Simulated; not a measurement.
Program: an electronic-structure code.

Input file:

```yaml
accuracy: low
crystal:
  lattice:
    - [0.0, 4.70628, 4.70628]
    - [4.70628, 0.0, 4.70628]
    - [4.70628, 4.70628, 0.0]
  atoms:
    - { symbol: Li, position: [0.13393498, 0.08777876, 0.14277458] }
    - { symbol: Li, position: [0.35614557, 0.38387394, 0.37174649] }
    - { symbol: O, position: [0.24453356, 0.24919172, 0.25835765] }
    - { symbol: Li, position: [0.14535086, 0.09293145, 0.61850284] }
    - { symbol: Li, position: [0.38358236, 0.33358742, 0.89063156] }
    - { symbol: O, position: [0.26296432, 0.22130608, 0.75747996] }
    - { symbol: Li, position: [0.11063851, 0.6336137, 0.05451259] }
    - { symbol: Li, position: [0.41310968, 0.86107777, 0.37742235] }
    - { symbol: O, position: [0.26140614, 0.74721162, 0.26852884] }
    - { symbol: Li, position: [0.12504381, 0.60962462, 0.63382221] }
    - { symbol: Li, position: [0.37914619, 0.88162944, 0.88031331] }
    - { symbol: O, position: [0.23932783, 0.74995316, 0.7456311] }
    - { symbol: Li, position: [0.67152188, 0.10263331, 0.11624044] }
    - { symbol: Li, position: [0.88359903, 0.37374953, 0.34265728] }
    - { symbol: O, position: [0.75792744, 0.27960786, 0.23207563] }
    - { symbol: Li, position: [0.62546088, 0.19082434, 0.61925328] }
    - { symbol: Li, position: [0.8754696, 0.37908873, 0.89076919] }
    - { symbol: O, position: [0.73230179, 0.26503403, 0.76307057] }
    - { symbol: Li, position: [0.6126342, 0.64761596, 0.11749201] }
    - { symbol: Li, position: [0.86652549, 0.88846034, 0.38472507] }
    - { symbol: O, position: [0.76826791, 0.74992434, 0.23126795] }
    - { symbol: Li, position: [0.60297427, 0.63384868, 0.68041892] }
    - { symbol: Li, position: [0.85778212, 0.85250613, 0.86238344] }
    - { symbol: O, position: [0.71465354, 0.75822633, 0.7506738] }
basis:
  ecutwfc: 420.0
kpoints:
  mp_grid: { grid: [2, 2, 2] }
hamiltonian:
  xc: pbe
scf:
  occupations: { method: fermi_dirac, width: 0.05 }
  lower_state_search: "off"
  max_iter: 87
md:
  timestep: 1
  n_steps: 25
  ensemble: nve
  temperature: 910.0
  initial_velocities: maxwell_boltzmann
  seed: 414852
  friction: 0.05
  temperature_schedule: [{ n_steps: 10, end_temperature: 100.0 }]
```

Run as:

```bash
$ dft run input.yaml --threads 1 --pin off --max-ram 3072MiB --backend cpu --events-out ev --progress --plain --runs-dir out
```

Q: Does this input run?

A: The program refused the input.

```
Error: invalid value for `md.friction`: only applies to ensemble: nvt_langevin or npt_langevin — drop it or switch ensemble
```

Run time: the PBE dynamics run behind this (24 atoms in its input) lasted 0.02 s of wall time on one thread of Arm Neoverse V2. The host was shared, and the program was a development build.
